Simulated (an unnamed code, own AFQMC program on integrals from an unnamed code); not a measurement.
**AlGeH₂ (doublet): AFQMC on the coupled-cluster ladder at scale of all distances = 2.009, cc-pVDZ**

How near does AFQMC come to the top of the ladder for AlGeH₂ (doublet)?

Computed with the unnamed code, Gaussian basis, and an in-house AFQMC program on its integrals; all values are calculated. Level: cc-pVDZ, frozen cores.

To be run: PBE (unrestricted); r2SCAN (unrestricted); PBE0 (unrestricted); B3LYP (unrestricted); wB97M-V (unrestricted); B2PLYP (unrestricted); CCSD(T) on UHF; CCSDT(Q) on UHF; Phaseless AFQMC, CISD trial on UHF; CCSD(T) on ROHF; Phaseless AFQMC, CISD trial on ROHF; Phaseless AFQMC, single-determinant trial on ROHF.

8 further runs of the same task are left out: 1 for a known fault of the program, 7 that didn't finish. Runs told in other sessions of the task aren't counted.

### Step 1. The geometry

The geometry derives from a PBE0/def2-TZVP stationary point (not a proven minimum). All distances are scaled together. No spin-orbit coupling is included. The filled d shell of Ge may be among the frozen orbitals whatever the setting's name suggests.

4 atoms, charge 0, spin multiplicity 2.

Atoms are counted from 1 here; the program's logs count them from 0.

No contacts short enough for the rule that draws bonds.

Geometry (Å):

```
Ge    0.0000    0.0000    1.4735
Al    0.0000    0.0000   -3.5776
H     0.0000   -2.7616   -5.2110
H     0.0000    2.7616   -5.2110
```

### Step 2. PBE (unrestricted)

in.yaml

```yaml
crystal:
  periodic: [false, false, false]
  atoms:
    - {symbol: Ge, position_ang: [0.000000, 0.000000, 1.473473]}
    - {symbol: Al, position_ang: [0.000000, 0.000000, -3.577565]}
    - {symbol: H, position_ang: [0.000000, -2.761626, -5.211039]}
    - {symbol: H, position_ang: [0.000000, 2.761626, -5.211039]}
basis:
  gaussian: {orbitals: cc-pVDZ}
magnetization: {spin_polarized: true, initial_magnetization: 1}
hamiltonian: {xc: {name: PBE}}
output: {orbitals: {seedname: orbitals}}
```

Started as:

```sh
$ dft run in.yaml --threads 1 --pin off --events-out ev --progress --plain --max-ram 1382MiB
```

What it wrote:

```text
Functional definition: PBE
  name "PBE"
  cite "Perdew, Burke & Ernzerhof, Phys. Rev. Lett. 77, 3865 (1996) doi:10.1103/PhysRevLett.77.3865"
  parent pbe
  parameter kappa = 0.804
  parameter beta = 0.06672455060314922
  exchange = pbe_x(kappa = kappa, mu = beta*pi^2/3)
  correlation = pbe_c(beta = beta)
597 factors; integrals over basis functions are off by at most 3.5e-4 eV
mean field evaluation 1: about -63115.7092 eV, gradient 1.9e1 eV
mean field evaluation 2: about -63019.9984 eV, gradient 5.7e1 eV
mean field evaluation 4: about -63087.0747 eV, gradient 4.2e1 eV
mean field evaluation 8: about -63124.6993 eV, gradient 1.8e0 eV
mean field evaluation 16: about -63125.1746 eV, gradient 2.4e-1 eV
mean field evaluation 32: about -63125.5168 eV, gradient 9.1e-4 eV
mean field evaluation 64: about -63125.5873 eV, gradient 9.9e-2 eV
mean field evaluation 96: about -63125.5883 eV, gradient 1.2e-1 eV
mean field evaluation 128: about -63125.7892 eV, gradient 2.0e-1 eV
mean field evaluation 160: about -63125.7915 eV, gradient 8.2e-1 eV
mean field evaluation 192: about -63125.7661 eV, gradient 3.3e-1 eV
mean field evaluation 224: about -63125.5150 eV, gradient 7.1e-2 eV
mean field evaluation 256: about -63125.5106 eV, gradient 9.5e-2 eV
mean field evaluation 288: about -63123.9398 eV, gradient 2.8e0 eV
mean field evaluation 320: about -63125.7928 eV, gradient 2.2e-2 eV
mean field -63125.83874555 eV, -2319.8317856688 hartree, gradient 1.1e-6 eV, S^2 2.031852; 23 other end points of the search recorded, 0 dependent functions left out
reference -63125.83879503 eV, -2319.8317874869 hartree; 24, 23 occupied and 31, 32 virtual orbitals, 597 factors
Total energy: -63125.83879503 eV, -2319.8317874869 hartree
```

Run time: 26 s. Hardware: 1 thread of Intel Xeon 6975P-C (Granite Rapids), shared host.

From the report: ⟨S²⟩ of the determinant 2.032 (pure doublet: 0.75). The determinant of PBE (⟨S²⟩ 2.03) is far from a pure spin state, so its energy mixes those of several spin states; that is harmless only where they are near-degenerate.

### Step 3. r2SCAN (unrestricted)

Edit in.yaml of step 2 so:

```diff
@@ -10,3 +10,2 @@
 magnetization: {spin_polarized: true, initial_magnetization: 1}
-hamiltonian: {xc: {name: PBE}}
-output: {orbitals: {seedname: orbitals}}
+hamiltonian: {xc: {name: r2SCAN}}
```

Same command.

What it wrote, cut to the lines that bear on the results:

```text
Functional definition: r2SCAN
  name "r2SCAN"
  cite "Furness, Kaplan, Ning, Perdew & Sun, J. Phys. Chem. Lett. 11, 8208 (2020) doi:10.1021/acs.jpclett.0c02405"
  cite "Furness, Kaplan, Ning, Perdew & Sun, J. Phys. Chem. Lett. 11, 9248 (2020) doi:10.1021/acs.jpclett.0c03077"
  parent r2scan
[...]
597 factors; integrals over basis functions are off by at most 3.5e-4 eV
[...]
mean field -63136.91725478 eV, -2320.2389133736 hartree, gradient 2.7e-6 eV, S^2 2.196417; 25 other end points of the search recorded, 0 dependent functions left out
reference -63136.91727230 eV, -2320.2389140174 hartree; 24, 23 occupied and 31, 32 virtual orbitals, 597 factors
Total energy: -63136.91727230 eV, -2320.2389140174 hartree
```

It took 72 s on 1 thread of Intel Xeon 6975P-C (Granite Rapids), shared host.

From the report: ⟨S²⟩ of the determinant 2.196 (pure doublet: 0.75). The determinant of r2SCAN (⟨S²⟩ 2.20) is far from a pure spin state, so its energy mixes those of several spin states; that is harmless only where they are near-degenerate.

### Step 4. PBE0 (unrestricted)

Edit in.yaml of step 3 so:

```diff
@@ -10,2 +10,3 @@
 magnetization: {spin_polarized: true, initial_magnetization: 1}
-hamiltonian: {xc: {name: r2SCAN}}
+hamiltonian: {xc: {name: PBE0}}
+output: {orbitals: {seedname: orbitals}}
```

The command is unchanged.

What it wrote, cut to the lines that bear on the results:

```text
Functional definition: PBE0
  name "PBE0"
  cite "Adamo & Barone, J. Chem. Phys. 110, 6158 (1999) doi:10.1063/1.478522"
  cite "Perdew, Burke & Ernzerhof, Phys. Rev. Lett. 77, 3865 (1996) doi:10.1103/PhysRevLett.77.3865"
  parent pbe
[...]
597 factors; integrals over basis functions are off by at most 3.5e-4 eV
[...]
mean field -63127.74814057 eV, -2319.9019546413 hartree, gradient 3.1e-6 eV, S^2 2.183090; 25 other end points of the search recorded, 0 dependent functions left out
reference -63127.74817833 eV, -2319.9019560290 hartree; 24, 23 occupied and 31, 32 virtual orbitals, 597 factors
Total energy: -63127.74817833 eV, -2319.9019560290 hartree
```

Wall time 49 s (1 thread of Intel Xeon 6975P-C (Granite Rapids), shared host).

From the report: ⟨S²⟩ of the determinant 2.183 (pure doublet: 0.75). The determinant of PBE0 (⟨S²⟩ 2.18) is far from a pure spin state, so its energy mixes those of several spin states; that is harmless only where they are near-degenerate.

### Step 5. B3LYP (unrestricted)

Edit in.yaml of step 4 so:

```diff
@@ -10,3 +10,2 @@
 magnetization: {spin_polarized: true, initial_magnetization: 1}
-hamiltonian: {xc: {name: PBE0}}
-output: {orbitals: {seedname: orbitals}}
+hamiltonian: {xc: {name: B3LYP}}
```

Same command.

What it wrote, cut to the lines that bear on the results:

```text
Functional definition: B3LYP
  name "B3LYP"
  cite "Stephens, Devlin, Chabalowski & Frisch, J. Phys. Chem. 98, 11623 (1994) doi:10.1021/j100096a001"
  cite "Becke, Phys. Rev. A 38, 3098 (1988) doi:10.1103/PhysRevA.38.3098"
  cite "Lee, Yang & Parr, Phys. Rev. B 37, 785 (1988) doi:10.1103/PhysRevB.37.785"
  cite "Vosko, Wilk & Nusair, Can. J. Phys. 58, 1200 (1980) doi:10.1139/p80-159"
[...]
597 factors; integrals over basis functions are off by at most 3.5e-4 eV
[...]
mean field -63140.27360183 eV, -2320.3622568528 hartree, gradient 2.2e-6 eV, S^2 2.048573; 26 other end points of the search recorded, 0 dependent functions left out
reference -63140.27390428 eV, -2320.3622679676 hartree; 24, 23 occupied and 31, 32 virtual orbitals, 597 factors
Total energy: -63140.27390428 eV, -2320.3622679676 hartree
```

Wall time 45 s (1 thread of Intel Xeon 6975P-C (Granite Rapids), shared host).

From the report: ⟨S²⟩ of the determinant 2.049 (pure doublet: 0.75). The determinant of B3LYP (⟨S²⟩ 2.05) is far from a pure spin state, so its energy mixes those of several spin states; that is harmless only where they are near-degenerate.

### Step 6. wB97M-V (unrestricted)

Edit in.yaml of step 5 so:

```diff
@@ -10,2 +10,3 @@
 magnetization: {spin_polarized: true, initial_magnetization: 1}
-hamiltonian: {xc: {name: B3LYP}}
+hamiltonian: {xc: {name: wB97M-V}}
+output: {orbitals: {seedname: orbitals}}
```

The command is unchanged.

What it wrote, cut to the lines that bear on the results:

```text
Functional definition: wB97M-V
  name "wB97M-V"
  cite "Mardirossian & Head-Gordon, J. Chem. Phys. 144, 214110 (2016) doi:10.1063/1.4952647"
  cite "Becke, J. Chem. Phys. 107, 8554 (1997) doi:10.1063/1.475007"
  cite "Vydrov & Van Voorhis, J. Chem. Phys. 133, 244103 (2010) doi:10.1063/1.3521275"
  # Of w^i u^j: cxij and so on, Table III.
[...]
  gx(w, u) = 1 - cx + cx01*u + cx10*w
  gss(w, u) = css00 + css04*u^4 + css10*w + css20*w^2 + css43*w^4*u^3
  gos(w, u) = cos00 + cos10*w + (cos20 + cos21*u)*w^2 + (cos60 + cos61*u)*w^6
[...]
      + integral(e_c_pw_mod_opposite_spin*gos(b97_w_opposite, b97_u_opposite)) + vv10(b, c)
597 factors; integrals over basis functions are off by at most 3.5e-4 eV
188 factors; integrals over basis functions are off by at most 4.2e-5 eV
[...]
mean field -63134.18377863 eV, -2320.1384599778 hartree, gradient 1.8e-6 eV, S^2 2.149396; 22 other end points of the search recorded, 0 dependent functions left out
reference -63134.18382829 eV, -2320.1384618029 hartree; 24, 23 occupied and 31, 32 virtual orbitals, 597 factors
Total energy: -63134.18382829 eV, -2320.1384618029 hartree
```

Run time: 2.9 min. Hardware: 1 thread of Intel Xeon 6975P-C (Granite Rapids), shared host; peak memory 0.32 GiB.

From the report: ⟨S²⟩ of the determinant 2.149 (pure doublet: 0.75). The determinant of wB97M-V (⟨S²⟩ 2.15) is far from a pure spin state, so its energy mixes those of several spin states; that is harmless only where they are near-degenerate.

### Step 7. B2PLYP (unrestricted)

Edit in.yaml of step 6 so:

```diff
@@ -10,3 +10,3 @@
 magnetization: {spin_polarized: true, initial_magnetization: 1}
-hamiltonian: {xc: {name: wB97M-V}}
-output: {orbitals: {seedname: orbitals}}
+hamiltonian: {xc: {name: B2PLYP}}
+correlation: {electrons: outside_noble_gas}
```

The command is unchanged.

What it wrote, cut to the lines that bear on the results:

```text
Functional definition: B2PLYP
  name "B2PLYP"
  cite "Grimme, J. Chem. Phys. 124, 034108 (2006) doi:10.1063/1.2148954"
  cite "Becke, Phys. Rev. A 38, 3098 (1988) doi:10.1103/PhysRevA.38.3098"
  cite "Lee, Yang & Parr, Phys. Rev. B 37, 785 (1988) doi:10.1103/PhysRevB.37.785"
[...]
597 factors; integrals over basis functions are off by at most 3.5e-4 eV
[...]
mean field -63122.69478197 eV, -2319.7162471380 hartree, gradient 1.4e-9 eV, S^2 2.310451; 20 other end points of the search recorded, 0 dependent functions left out
19 core orbitals not correlated: weight in the atoms' cores, before any rotation towards them, 1.000 or more for the frozen orbitals, at most 0.000 for the correlated occupied ones
reference -63122.69497618 eV, -2319.7162542752 hartree; 5, 4 occupied and 31, 32 virtual orbitals, 597 factors
second order -2.87166663 eV of doubles, -0.00000000 eV of singles
Total energy: -63123.47032617 eV, -2319.7447478618 hartree
```

It took 37 s on 1 thread of Intel Xeon 6975P-C (Granite Rapids), shared host.

From the report: ⟨S²⟩ of the determinant 2.310 (pure doublet: 0.75). The determinant of B2PLYP (⟨S²⟩ 2.31) is far from a pure spin state, so its energy mixes those of several spin states; that is harmless only where they are near-degenerate.

### Step 8. CCSD(T) on UHF

Edit in.yaml of step 7 so:

```diff
@@ -10,3 +10,2 @@
 magnetization: {spin_polarized: true, initial_magnetization: 1}
-hamiltonian: {xc: {name: B2PLYP}}
-correlation: {electrons: outside_noble_gas}
+correlation: {method: ccsd_t, electrons: outside_noble_gas, hamiltonian_folder: ham}
```

Launched as before.

What it wrote, cut to the lines that bear on the results:

```text
Functional definition: HF
  name "HF"
  cite "Fock, Z. Phys. 61, 126 (1930) doi:10.1007/BF01340294"
  parent pbe
[...]
597 factors; integrals over basis functions are off by at most 3.5e-4 eV
[...]
mean field -63080.68304197 eV, -2318.1723441696 hartree, gradient 2.4e-9 eV, S^2 2.571693; 68 other end points of the search recorded, 0 dependent functions left out
determinant -63080.68304197 eV, -2318.1723441696 hartree, with singles and doubles -63083.76000351 eV, -2318.2854204206 hartree
determinant -63080.67051541 eV, -2318.1718838272 hartree, with singles and doubles -63083.74941988 eV, -2318.2850314796 hartree
determinant -63080.63318339 eV, -2318.1705119007 hartree, with singles and doubles -63083.70116960 eV, -2318.2832583144 hartree
determinant -63080.60796912 eV, -2318.1695852934 hartree, with singles and doubles -63083.59897057 eV, -2318.2795025692 hartree
[...]
determinant -63080.22457232 eV, -2318.1554957209 hartree, with singles and doubles -63083.36899674 eV, -2318.2710511871 hartree
determinant -63080.20043642 eV, -2318.1546087429 hartree, with singles and doubles -63083.37572014 eV, -2318.2712982675 hartree
determinant -63080.17080966 eV, -2318.1535199794 hartree, with singles and doubles -63083.36843922 eV, -2318.2710306983 hartree
19 core orbitals not correlated: weight in the atoms' cores, before any rotation towards them, 1.000 or more for the frozen orbitals, at most 0.000 for the correlated occupied ones
reference -63080.68304197 eV, -2318.1723441696 hartree; 5, 4 occupied and 31, 32 virtual orbitals, 597 factors
second order -2.03296329 eV of doubles, -0.00000000 eV of singles
cycle   1  -3.16070583 eV  change    3.4e-6 eV  update   8.1e-6
[...]
cycle   5  -3.16064958 eV  change    6.0e-6 eV  update   1.7e-6
perturbative correction -0.09135423 eV, -0.0033572062 hartree
Total energy: -63083.93504578 eV, -2318.2918531054 hartree
```

It took 84 s on 1 thread of Intel Xeon 6975P-C (Granite Rapids), shared host.

From the report: ⟨S²⟩ of the determinant 2.572 (pure doublet: 0.75); correlation -3.2520 eV; T1 0.060; largest double amplitude 0.17. The determinant of CCSD(T) (⟨S²⟩ 2.57) is far from a pure spin state, so its energy mixes those of several spin states; high orders of coupled cluster remove much of that, low ones don't.

This run also writes the integrals to the folder ham.

### Step 9. CCSDT(Q) on UHF

Edit in.yaml of step 8 so:

```diff
@@ -10,2 +10,2 @@
 magnetization: {spin_polarized: true, initial_magnetization: 1}
-correlation: {method: ccsd_t, electrons: outside_noble_gas, hamiltonian_folder: ham}
+correlation: {method: ccsdt_q, electrons: outside_noble_gas}
```

Same command.

What it wrote, cut to the lines that bear on the results:

```text
Functional definition: HF
  name "HF"
  cite "Fock, Z. Phys. 61, 126 (1930) doi:10.1007/BF01340294"
  parent pbe
[...]
997 factors; integrals over basis functions are off by at most 1.8e-7 eV
[...]
mean field -63080.68309566 eV, -2318.1723461428 hartree, gradient 6.9e-9 eV, S^2 2.571694; 68 other end points of the search recorded, 0 dependent functions left out
determinant -63080.68309566 eV, -2318.1723461428 hartree, with singles and doubles -63083.76005352 eV, -2318.2854222585 hartree
determinant -63080.67057325 eV, -2318.1718859528 hartree, with singles and doubles -63083.74947085 eV, -2318.2850333526 hartree
determinant -63080.63323005 eV, -2318.1705136153 hartree, with singles and doubles -63083.70121280 eV, -2318.2832599018 hartree
determinant -63080.60804261 eV, -2318.1695879942 hartree, with singles and doubles -63083.59904400 eV, -2318.2795052679 hartree
[...]
determinant -63080.22881357 eV, -2318.1556515838 hartree, with singles and doubles -63083.37751884 eV, -2318.2713643683 hartree
determinant -63080.22466292 eV, -2318.1554990502 hartree, with singles and doubles -63083.36905761 eV, -2318.2710534239 hartree
determinant -63080.17091214 eV, -2318.1535237458 hartree, with singles and doubles -63083.36849728 eV, -2318.2710328321 hartree
19 core orbitals not correlated: weight in the atoms' cores, before any rotation towards them, 1.000 or more for the frozen orbitals, at most 0.000 for the correlated occupied ones
reference -63080.68309566 eV, -2318.1723461428 hartree; 5, 4 occupied and 31, 32 virtual orbitals, 997 factors
second order -2.03298031 eV of doubles, -0.00000000 eV of singles
cycle   1  -2.63393083 eV  change   -6.0e-1 eV  update   8.8e-2
[...]
cycle  68  -3.35166706 eV  change   -5.6e-7 eV  update   1.0e-6
perturbative correction -0.00964100 eV, -0.0003543003 hartree
Total energy: -63084.04440372 eV, -2318.2958719357 hartree
```

Run time: 2.2 min. Hardware: 1 thread of Intel Xeon 6975P-C (Granite Rapids), shared host.

From the report: ⟨S²⟩ of the determinant 2.572 (pure doublet: 0.75); correlation -3.3613 eV; T1 0.085; largest double amplitude 0.26. The determinant of CCSDT(Q) (⟨S²⟩ 2.57) is far from a pure spin state, so its energy mixes those of several spin states; high orders of coupled cluster remove much of that, low ones don't.

### Step 10. Phaseless AFQMC, CISD trial on UHF

It reads the integrals that the CCSD(T) run on this determinant wrote.

Started as:

```sh
$ afqmc ham --method phaseless --trial cisd --walkers 60 --populations 1 --least-time 40 --time-step 0.005 --steps-per-block 50 --equilibration-blocks 40 --max-blocks 300 --target-error 0.00072 --factor-cut 1e-05 --start spin_pure --seed 8698 --release-times 0.24,0.51,0.99,1.62,2.4 --release-step 0.03 --release-every 4 --taylor-order 6
```

What it wrote:

```text
orbitals 36  electrons 5 4  factors 215 of 597
reference energy -2318.17234417 Eh
CCSD correlation -0.11615151 Eh in 26 cycles, weight of the determinant in the CISD state 0.7461
energy of the start -2318.266052 Eh
 block  time / (1/Eh)  mean weight  energy / Eh
     1     0.250  1.0004  -2318.271321
     2     0.500  1.0007  -2318.275374
     3     0.750  0.9995  -2318.279368
     4     1.000  0.9991  -2318.282654
     5     1.250  1.0001  -2318.285055
     6     1.500  1.0005  -2318.286851
     7     1.750  0.9994  -2318.285984
     8     2.000  0.9990  -2318.289312
     9     2.250  1.0004  -2318.291685
    10     2.500  0.9999  -2318.290460
    11     2.750  1.0006  -2318.289797
    16     4.000  1.0002  -2318.295983
    21     5.250  1.0011  -2318.297457
    26     6.500  1.0008  -2318.294084
    31     7.750  1.0001  -2318.293461
    36     9.000  1.0009  -2318.295131
    41    10.250  1.0013  -2318.296613
    46    11.500  1.0007  -2318.288771
    51    12.750  1.0013  -2318.292824
    56    14.000  1.0002  -2318.296468
    61    15.250  0.9991  -2318.298869
    66    16.500  0.9985  -2318.292671
    71    17.750  0.9983  -2318.290446
    76    19.000  1.0002  -2318.289814
    81    20.250  1.0003  -2318.293545
    86    21.500  0.9999  -2318.293359
    91    22.750  1.0023  -2318.294610
    96    24.000  0.9995  -2318.292695
   101    25.250  0.9989  -2318.296445
   106    26.500  0.9999  -2318.294617
   111    27.750  1.0000  -2318.288839
   116    29.000  1.0002  -2318.292558
   121    30.250  0.9997  -2318.292934
   126    31.500  0.9988  -2318.289351
   131    32.750  1.0013  -2318.294030
   136    34.000  1.0007  -2318.293798
   141    35.250  0.9985  -2318.293352
   146    36.500  0.9994  -2318.289399
   151    37.750  0.9998  -2318.295460
   156    39.000  0.9966  -2318.295340
   161    40.250  0.9997  -2318.294082
   166    41.500  1.0022  -2318.288701
   171    42.750  0.9996  -2318.288617
   176    44.000  0.9991  -2318.296012
   181    45.250  1.0008  -2318.293010
   186    46.500  1.0010  -2318.296331
   191    47.750  0.9993  -2318.288579
   196    49.000  0.9998  -2318.290338
blocks merged  error / Eh  count
     1  0.000242  160
     2  0.000315  80
     4  0.000399  40
     8  0.000441  20
    16  0.000434  10
released: time / (1/Eh)  energy / Eh  error  mean overlap
  0.24  -2318.292809  0.000529  1.0045
  0.51  -2318.293575  0.000575  0.9932
  0.99  -2318.294001  0.000650  0.9834
  1.62  -2318.295248  0.000918  0.9648
  2.40  -2318.294215  0.000959  1.0101
energy -2318.292814 +/- 0.000441 Eh
```

Energy -63083.9612 ± 0.0120 eV. Caveats: constraint bias not in the error.

(Continued in part 2 of 2.)
